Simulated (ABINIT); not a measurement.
Set up this calculation in ABINIT 10.8.3 (patched build), as the native input.

```yaml
Task: single point
Functional: PBE
Potentials_or_basis: JTH PAW PBE v2.0
Cutoff: 707 eV
k_mesh: 9 × 9 × 9
Occupations: fermi-dirac, width 0.05 eV
Spin: no spin polarisation
Fine-grid_cutoff: 1306.15 eV
```

The structure of Cu3O2 lies in POSCAR:

```
Cu3O2
1.0
   -2.0229820000      2.0229820000      3.6736170000
    2.0229820000     -2.0229820000      3.6736170000
    2.0229820000      2.0229820000     -3.6736170000
Cu O
3 2
Direct
    0.0000000000      0.0000000000      0.0000000000  Cu
    0.7500000000      0.2500000000      0.5000000000  Cu
    0.2500000000      0.7500000000      0.5000000000  Cu
    0.5000000000      0.0000000000      0.5000000000  O
    0.0000000000      0.5000000000      0.5000000000  O
```

The cell comes from a database or a generator and needn't be the stable form of this composition.

The input as run:

run.abi

```
# Pseudopotentials
pp_dirpath "./"
pseudos "Cu.GGA_PBE-JTH.xml, O.GGA_PBE-JTH.xml"

# Structure
structure "poscar:POSCAR"
natom 5

# Plane-wave basis
ecut 26.0
pawecutdg 48.0
pawxcdev 0

# k points
kptopt 1
ngkpt 9 9 9
nshiftk 1
shiftk 0.0 0.0 0.0

# Exchange and correlation
ixc 11

# Bands and occupations
nband 42
occopt 3
tsmear 0.05 eV

# SCF cycle
nstep 100
tolvrs 1.0e-9

# Output
iomode 3
prtwf 0
prtden 0
prteig 0
prtebands 0
```

Potentials or basis: JTH PAW PBE v2.0.

Command:

```console
$ abinit run.abi > log 2>&1
```

It gave:

The pressure is 0.6 GPa. The band gap on the k mesh is none (metal or under the smearing width). The valence electrons inside the program's atomic spheres are Cu 17.28, 17.36; O 4.53.

Caveat: an odd number of electrons without spin polarisation forces a metal; a magnetic or distorted state may lie lower; the run has no spin polarisation; semilocal functionals often make such compounds metallic where correlation or magnetic order opens a gap, which also shifts bond lengths.

Run time: 11 min on 1 thread of Arm Neoverse V2, with other jobs on the host, peak memory 0.35 GiB.
